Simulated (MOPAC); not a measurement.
# InBr3 (indium tribromide) at MNDO

Wanted: a structure relaxation of InBr3 (indium tribromide). 

Program for the calculation: MOPAC 23.2.5.

5 further runs of the same task are left out: 5 set aside as unsound or not needed.

### Step 1. The system as given

The species is InBr3 (4 atoms), meant as a singlet with charge 0. SMILES: `[Br][In]([Br])[Br]`. All atoms were displaced at random from a relaxed shape. The run starts from this shape.

Bond lengths: Br1–In2 2.462 Å, In2–Br3 2.427 Å, In2–Br4 2.430 Å. Angles: Br1–In2–Br3 119.7°, Br1–In2–Br4 119.9°, Br3–In2–Br4 120.4°.

### Step 2. A structure relaxation at MNDO

run.mop reads:

```
MNDO GNORM=0.05 GRADIENTS DISP MULLIK CYCLES=300 AUX(PRECISION=6) THREADS=1
Br3In charge 0
[Br][In]([Br])[Br]
Br     1.661644 1    -0.097184 1     1.806205 1
In    -0.000962 1     0.000142 1    -0.007113 1
Br    -1.189719 1    -2.012893 1    -0.659489 1
Br    -0.448592 1     2.109483 1    -1.126831 1
```

Launch:

```console
$ mopac run.mop
```

What values should one expect? Wanted: total energy at the end; dipole moment; HOMO energy; LUMO energy; HOMO–LUMO gap; heat of formation.

**Answer.** As computed:

At MNDO:

| quantity | value |
| --- | --- |
| total energy at the end | -40.44455 Eh |
| dipole moment | 0.00 D |
| HOMO energy | -11.93 eV |
| LUMO energy | -3.25 eV |
| HOMO–LUMO gap | 8.69 eV |
| heat of formation | -45.0 kcal/mol |

**Reading.** At the final geometry: Bond lengths: Br1–In2 2.470 Å, In2–Br3 2.470 Å, In2–Br4 2.470 Å. Angles: Br1–In2–Br3 120.0°, Br1–In2–Br4 120.0°, Br3–In2–Br4 120.0°. The optimisation took 12 steps and changed the energy by -0.027 eV. Mulliken charges run from -0.25 on Br4 to +0.76 on In2. The measured heat of formation at 298 K is -67.4 kcal/mol (CRC Handbook of Chemistry and Physics); the method is off by +22.4 kcal/mol.

**Sources of the measured values.**

From CRC Handbook of Chemistry and Physics, for the gas at 298.15 K: heat of formation -67.4 kcal/mol.

Timing: a run of the MOPAC calculation behind this (4 atoms in its input) took 0.08 s (wall time) on one thread of Arm Neoverse N1. The host was shared with other jobs.
